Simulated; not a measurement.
Here is a calculation.

The input input.yaml:

```yaml
crystal:
  lattice:
    - [1.5320962146, 0.8845561619, 5.0567002039]
    - [-1.5320962146, 0.8845561619, 5.0567002039]
    - [0.0, -1.7691123239, 5.0567002039]
  atoms:
    - { symbol: Mo, position: [0.5, 0.5, 0.5] }
    - { symbol: Ti, position: [0.0, 0.0, 0.0] }
    - { symbol: C, position: [0.25147, 0.25147, 0.25147] }
    - { symbol: C, position: [0.74853, 0.74853, 0.74853] }
hamiltonian:
  xc: pbesol
  pseudopotentials: { kind: paw }
kpoints:
  mp_grid: { grid: [10, 10, 10] }
scf:
  occupations: { method: fermi_dirac, width: 0.05 }
  n_extra_bands: 10
output:
  forces: true
  stress: true
  eigenvalues: true
  dos: { projected: true, de: 0.05, nscf_kmesh: { grid: [15, 15, 15] } }
```

Potentials or basis: built-in PAW.

Launch:

```sh
$ dft run input.yaml --threads 2 --pin off --max-ram 5632MiB --backend cpu --events-out ev --progress --plain --runs-dir out
```

Q: What does it give for the band gap on the k mesh?

A: None (metal or under the smearing width).

Q: What does it give for the largest force?

A: 0.158 eV/Å.

Stress tensor (GPa, compression positive):
```
-9.79  0.00  0.00
 0.00 -9.79  0.00
 0.00  0.00 -9.37
```

Caveat: the PAW data sets come from PBE, with cores solved anew for the run's functional, which leaves a small shift of forces and pressure; the density of states is complete only up to the lowest level of the last band computed.

Time and hardware: the run behind this (4 atoms in its input) needed 9.1 s (wall time) on 2 threads of Arm Neoverse V2, with a peak memory of 0.44 GiB. The host was shared, so the time is rough. The program was a development build.
